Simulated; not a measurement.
# TiClF3: single points with varied inputs

Aim: run TiClF3 under a spread of inputs, and see what each costs and gives.

Computed with an electronic-structure code, Gaussian basis. Level: the settings change from run to run.

### 1 The relaxed structure

An earlier PBE0-D4 in a triple-zeta def2 set relaxation fixed the geometry.

5 atoms, charge 0, spin multiplicity 1.

Atoms are counted from 1 here; the program's logs count them from 0.

Bond lengths: F1–Ti2 1.736 Å, Ti2–F3 1.736 Å, Ti2–F4 1.736 Å, Ti2–Cl5 2.175 Å. Angles: F1–Ti2–F3 109.2°, F1–Ti2–F4 109.2°, F1–Ti2–Cl5 109.7°, F3–Ti2–F4 109.2°, F3–Ti2–Cl5 109.7°, F4–Ti2–Cl5 109.7°.

### 2 PBE/def2-TZVPP

Set apart from the defaults: D3(BJ) dispersion, high accuracy.

Contents of in.yaml:

```yaml
crystal:
  periodic: [false, false, false]
  atoms:
    - {symbol: F, position_ang: [-0.887486, -0.378873, 1.468673]}
    - {symbol: Ti, position_ang: [0.010099, -0.096642, 0.009616]}
    - {symbol: F, position_ang: [1.642858, -0.645201, 0.227181]}
    - {symbol: F, position_ang: [-0.721887, -0.981301, -1.292587]}
    - {symbol: Cl, position_ang: [0.006215, 2.028316, -0.454283]}
basis:
  gaussian: {orbitals: def2-TZVPP}
hamiltonian: {xc: {name: PBE}, dispersion: d3bj}
accuracy: high
```

On the command line:

```
$ dft run in.yaml --threads 4 --pin off --events-out ev --progress --plain --max-ram 10444MiB
```

The log of the run:

```text
Functional definition: PBE
  name "PBE"
  cite "Perdew, Burke & Ernzerhof, Phys. Rev. Lett. 77, 3865 (1996) doi:10.1103/PhysRevLett.77.3865"
  parent pbe
  parameter kappa = 0.804
  parameter beta = 0.06672455060314922
  exchange = pbe_x(kappa = kappa, mu = beta*pi^2/3)
  correlation = pbe_c(beta = beta)
3298 factors; integrals over basis functions are off by at most 1.6e-8 eV
mean field evaluation 1: about -43777.4401 eV, gradient 6.0e1 eV
mean field evaluation 2: about -43707.7547 eV, gradient 2.4e2 eV
mean field evaluation 4: about -43780.1020 eV, gradient 3.6e1 eV
mean field evaluation 8: about -43782.5216 eV, gradient 5.8e-1 eV
mean field evaluation 16: about -43782.5236 eV, gradient 1.9e-4 eV
mean field -43782.52362935 eV, -1608.9780665182 hartree, gradient 3.6e-8 eV, S^2 0.000000; 0 other end points of the search recorded, 0 dependent functions left out
reference -43782.52363459 eV, -1608.9780667107 hartree; 33, 33 occupied and 166, 166 virtual orbitals, 3298 factors
Total energy: -43782.62029469 eV, -1608.9816189039 hartree
```

Wall time 7 s (4 threads of Arm Neoverse V2, shared host); peak memory 0.86 GiB.

### 3 r2SCAN0/def2-TZVPD

Options: D3(BJ) dispersion.

in.yaml, as its differences from that of step 2:

```diff
@@ -9,4 +9,4 @@
 basis:
-  gaussian: {orbitals: def2-TZVPP}
-hamiltonian: {xc: {name: PBE}, dispersion: d3bj}
-accuracy: high
+  gaussian: {orbitals: def2-TZVPD}
+hamiltonian: {xc: {name: r2SCAN0}, dispersion: d3bj}
+output: {forces: true}
```

Launched as before.

The log of the run:

```text
Warning: the engine holds no damping parameters fitted to this dispersion correction and functional, so the run takes those fitted to r2scan0 beside the three-body term, which d3bj leaves out (hamiltonian.dispersion, under Limitations)
Functional definition: r2SCAN0
  name "r2SCAN0"
  cite "Bursch, Neugebauer, Ehlert & Grimme, J. Chem. Phys. 156, 134105 (2022) doi:10.1063/5.0086040"
  cite "Furness, Kaplan, Ning, Perdew & Sun, J. Phys. Chem. Lett. 11, 8208 (2020) doi:10.1021/acs.jpclett.0c02405"
  cite "Furness, Kaplan, Ning, Perdew & Sun, J. Phys. Chem. Lett. 11, 9248 (2020) doi:10.1021/acs.jpclett.0c03077"
  parent r2scan
  parameter a = 0.25
  parameter k0 = 0.174
  parameter k1 = 0.065
  parameter a1 = 4.9479
  exchange = (1 - a)*r2scan_x(k0 = k0, k1 = k1, a1 = a1) + a*exact_x
  correlation = r2scan_c
1389 factors; their error is unknown
mean field evaluation 1: about -43786.8858 eV, gradient 6.7e1 eV
mean field evaluation 2: about -43676.4054 eV, gradient 3.2e2 eV
mean field evaluation 4: about -43793.1665 eV, gradient 1.3e1 eV
mean field evaluation 8: about -43793.6312 eV, gradient 1.7e-1 eV
mean field evaluation 16: about -43793.6313 eV, gradient 9.1e-6 eV
mean field -43793.63126058 eV, -1609.3862644368 hartree, gradient 9.4e-6 eV, S^2 0.000000; 0 other end points of the search recorded, 0 dependent functions left out
the calculation of the forces begins
reference -43793.63128258 eV, -1609.3862652455 hartree; 33, 33 occupied and 181, 181 virtual orbitals, 1389 factors
Total energy: -43793.66321077 eV, -1609.3874385846 hartree
Atom 0 at    -0.887486    -0.378873     1.468673 Å, force     0.067805     0.017205    -0.109308 eV/Å
Atom 1 at     0.010099    -0.096642     0.009616 Å, force     0.000149    -0.077296     0.016863 eV/Å
Atom 2 at     1.642858    -0.645201     0.227181 Å, force    -0.123275     0.037386    -0.015497 eV/Å
Atom 3 at    -0.721887    -0.981301    -1.292587 Å, force     0.055232     0.062757     0.099225 eV/Å
Atom 4 at     0.006215     2.028316    -0.454283 Å, force     0.000090    -0.040053     0.008717 eV/Å
Dipole moment:    -0.000083     0.036762    -0.008001 e Å
```

Wall time 6 s (4 threads of Arm Neoverse V2, shared host); peak memory 0.67 GiB.

Largest force 0.130 eV/Å, dipole 0.18 D.

### 4 MP2/cc-pVTZ-DK

Set apart from the defaults: coordinates scaled by 1.25.

Contents of in.yaml:

```yaml
crystal:
  periodic: [false, false, false]
  atoms:
    - {symbol: F, position_ang: [-1.109358, -0.473591, 1.835842]}
    - {symbol: Ti, position_ang: [0.012623, -0.120802, 0.012019]}
    - {symbol: F, position_ang: [2.053573, -0.806501, 0.283976]}
    - {symbol: F, position_ang: [-0.902358, -1.226627, -1.615733]}
    - {symbol: Cl, position_ang: [0.007769, 2.535395, -0.567853]}
basis:
  gaussian: {orbitals: cc-pVTZ-DK}
hamiltonian: {xc: {name: HF}}
correlation: {method: mp2}
```

The command is unchanged.

The log of the run:

```text
Functional definition: HF
  name "HF"
  cite "Fock, Z. Phys. 61, 126 (1930) doi:10.1007/BF01340294"
  parent pbe
  exchange = exact_x
  correlation = 0
1289 factors; integrals over basis functions are off by at most 8.9e-4 eV
mean field evaluation 1: about -43861.6639 eV, gradient 7.5e1 eV
mean field evaluation 2: about -43861.6721 eV, gradient 7.5e1 eV
mean field evaluation 4: about -43872.0042 eV, gradient 4.7e1 eV
mean field evaluation 8: about -43875.1719 eV, gradient 1.1e0 eV
mean field evaluation 16: about -43875.2072 eV, gradient 1.3e-6 eV
mean field -43875.20715956 eV, -1612.3841234304 hartree, gradient 1.7e-6 eV, S^2 0.000000; 0 other end points of the search recorded, 0 dependent functions left out; unrestricted orbitals would lower it
mean field evaluation 32: about -43876.8812 eV, gradient 3.5e0 eV
unrestricted determinant -43877.16757665 eV, -1612.4561674294 hartree, S^2 1.0052
13 core orbitals not correlated: weight in the atoms' cores, before any rotation towards them, 1.000 or more for the frozen orbitals, at most 0.000 for the correlated occupied ones
reference -43875.20715956 eV, -1612.3841234304 hartree; 20, 20 occupied and 159, 159 virtual orbitals, 1289 factors
second order -38.32222728 eV of doubles, -0.00000000 eV of singles
Total energy: -43913.52938685 eV, -1613.7924393073 hartree
Relativity: scalar
```

It took 16 s on 4 threads of Arm Neoverse V2, shared host; peak memory 0.74 GiB.

### 5 HSE06/x2c-TZVPPall

Options: charge +1, multiplicity 2, atoms shaken by 0.03 Å.

Contents of in.yaml:

```yaml
crystal:
  periodic: [false, false, false]
  atoms:
    - {symbol: F, position_ang: [-0.898552, -0.418011, 1.442452]}
    - {symbol: Ti, position_ang: [0.009334, -0.082203, 0.019293]}
    - {symbol: F, position_ang: [1.648329, -0.687037, 0.248877]}
    - {symbol: F, position_ang: [-0.685076, -1.003879, -1.303538]}
    - {symbol: Cl, position_ang: [0.020611, 2.112524, -0.396040]}
basis:
  gaussian: {orbitals: x2c-TZVPPall}
total_charge: 1
magnetization: {spin_polarized: true, initial_magnetization: 1}
hamiltonian: {xc: {name: HSE06}}
output: {forces: true}
```

Same command.

The log of the run:

```text
Functional definition: HSE06
  name "HSE06"
  cite "Heyd, Scuseria & Ernzerhof, J. Chem. Phys. 118, 8207 (2003) doi:10.1063/1.1564060"
  cite "Krukau, Vydrov, Izmaylov & Scuseria, J. Chem. Phys. 125, 224106 (2006) doi:10.1063/1.2404663"
  cite "Heyd & Scuseria, J. Chem. Phys. 120, 7274 (2004) doi:10.1063/1.1668634"
  cite "Ernzerhof & Perdew, J. Chem. Phys. 109, 3313 (1998) doi:10.1063/1.476928"
  cite "Perdew, Burke & Ernzerhof, Phys. Rev. Lett. 77, 3865 (1996) doi:10.1103/PhysRevLett.77.3865"
  parent pbe
  parameter a = 0.25
  parameter omega = 0.11/bohr
  # The whole range is PBE's own exchange, as in plane waves. The composition of these papers is wPBEh.
  exchange = pbe_x - a*pbe_x_sr(omega) + a*exact_x_sr(omega)
  correlation = pbe_c
1285 factors; their error is unknown
75 factors; integrals over basis functions are off by at most 1.5e-6 eV
mean field evaluation 1: about -43917.3947 eV, gradient 7.4e1 eV
mean field evaluation 2: about -43471.9592 eV, gradient 3.9e2 eV
mean field evaluation 4: about -43925.3826 eV, gradient 4.9e1 eV
mean field evaluation 8: about -43934.4418 eV, gradient 7.1e-1 eV
mean field evaluation 16: about -43934.5596 eV, gradient 8.9e-3 eV
mean field evaluation 32: about -43934.5619 eV, gradient 7.0e-5 eV
mean field evaluation 64: about -43934.3327 eV, gradient 1.7e0 eV
mean field -43934.56189757 eV, -1614.5653698202 hartree, gradient 4.7e-9 eV, S^2 0.755054; 4 other end points of the search recorded, 0 dependent functions left out
the calculation of the forces begins
reference -43934.56194661 eV, -1614.5653716221 hartree; 33, 32 occupied and 166, 167 virtual orbitals, 1285 factors
Total energy: -43934.56194661 eV, -1614.5653716221 hartree
Relativity: scalar
Atom 0 at    -0.898552    -0.418011     1.442452 Å, force     0.382182     0.498702    -0.739479 eV/Å
Atom 1 at     0.009334    -0.082203     0.019293 Å, force     0.548491    -5.265032     0.150673 eV/Å
Atom 2 at     1.648329    -0.687037     0.248877 Å, force    -1.641957     1.033560    -0.289041 eV/Å
Atom 3 at    -0.685076    -1.003879    -1.303538 Å, force     0.653421     1.266576     1.316426 eV/Å
Atom 4 at     0.020611     2.112524    -0.396040 Å, force     0.057863     2.466193    -0.438580 eV/Å
Dipole moment:    -0.019125     1.062427    -0.159859 e Å
```

Wall time 34 s (4 threads of Arm Neoverse V2, shared host); peak memory 1.1 GiB.

Largest force 5.296 eV/Å, ⟨S²⟩ 0.755.

### 6 wPBEh/def2-SVPD

Options: high accuracy.

Contents of in.yaml:

```yaml
crystal:
  periodic: [false, false, false]
  atoms:
    - {symbol: F, position_ang: [-0.887486, -0.378873, 1.468673]}
    - {symbol: Ti, position_ang: [0.010099, -0.096642, 0.009616]}
    - {symbol: F, position_ang: [1.642858, -0.645201, 0.227181]}
    - {symbol: F, position_ang: [-0.721887, -0.981301, -1.292587]}
    - {symbol: Cl, position_ang: [0.006215, 2.028316, -0.454283]}
basis:
  gaussian: {orbitals: def2-SVPD}
hamiltonian: {xc: {name: wPBEh}}
accuracy: high
output: {forces: true}
```

Launched as before.

The log of the run:

```text
Functional definition: wPBEh
  name "wPBEh"
  cite "Heyd, Scuseria & Ernzerhof, J. Chem. Phys. 118, 8207 (2003) doi:10.1063/1.1564060"
  cite "Krukau, Vydrov, Izmaylov & Scuseria, J. Chem. Phys. 125, 224106 (2006) doi:10.1063/1.2404663"
  cite "Heyd & Scuseria, J. Chem. Phys. 120, 7274 (2004) doi:10.1063/1.1668634"
  cite "Ernzerhof & Perdew, J. Chem. Phys. 109, 3313 (1998) doi:10.1063/1.476928"
  cite "Perdew, Burke & Ernzerhof, Phys. Rev. Lett. 77, 3865 (1996) doi:10.1103/PhysRevLett.77.3865"
  parent pbe
  parameter a = 0.25
  parameter omega = 0.11/bohr
  exchange = wpbe_x - a*pbe_x_sr(omega) + a*exact_x_sr(omega)
  correlation = pbe_c
2700 factors; integrals over basis functions are off by at most 4.0e-9 eV
140 factors; integrals over basis functions are off by at most 1.7e-9 eV
mean field evaluation 1: about -43760.2202 eV, gradient 6.9e1 eV
mean field evaluation 2: about -43520.2085 eV, gradient 4.2e2 eV
mean field evaluation 4: about -43767.9356 eV, gradient 1.4e1 eV
mean field evaluation 8: about -43768.4904 eV, gradient 5.4e-1 eV
mean field evaluation 16: about -43768.4910 eV, gradient 7.9e-5 eV
mean field -43768.49095845 eV, -1608.4623753742 hartree, gradient 1.7e-8 eV, S^2 0.000000; 0 other end points of the search recorded, 0 dependent functions left out
the calculation of the forces begins
reference -43768.49096285 eV, -1608.4623755361 hartree; 33, 33 occupied and 97, 97 virtual orbitals, 2700 factors
Total energy: -43768.49096285 eV, -1608.4623755361 hartree
Atom 0 at    -0.887486    -0.378873     1.468673 Å, force    -0.032649    -0.009475     0.052897 eV/Å
Atom 1 at     0.010099    -0.096642     0.009616 Å, force     0.000170    -0.028545     0.006048 eV/Å
Atom 2 at     1.642858    -0.645201     0.227181 Å, force     0.059356    -0.019173     0.007818 eV/Å
Atom 3 at    -0.721887    -0.981301    -1.292587 Å, force    -0.026681    -0.031401    -0.047475 eV/Å
Atom 4 at     0.006215     2.028316    -0.454283 Å, force    -0.000196     0.088595    -0.019288 eV/Å
Dipole moment:    -0.000085     0.038898    -0.008470 e Å
```

Wall time 7.5 s (4 threads of Arm Neoverse V2, shared host); peak memory 0.67 GiB.

Largest force 0.091 eV/Å, dipole 0.19 D.

(Part 1 of 2 ends here.)
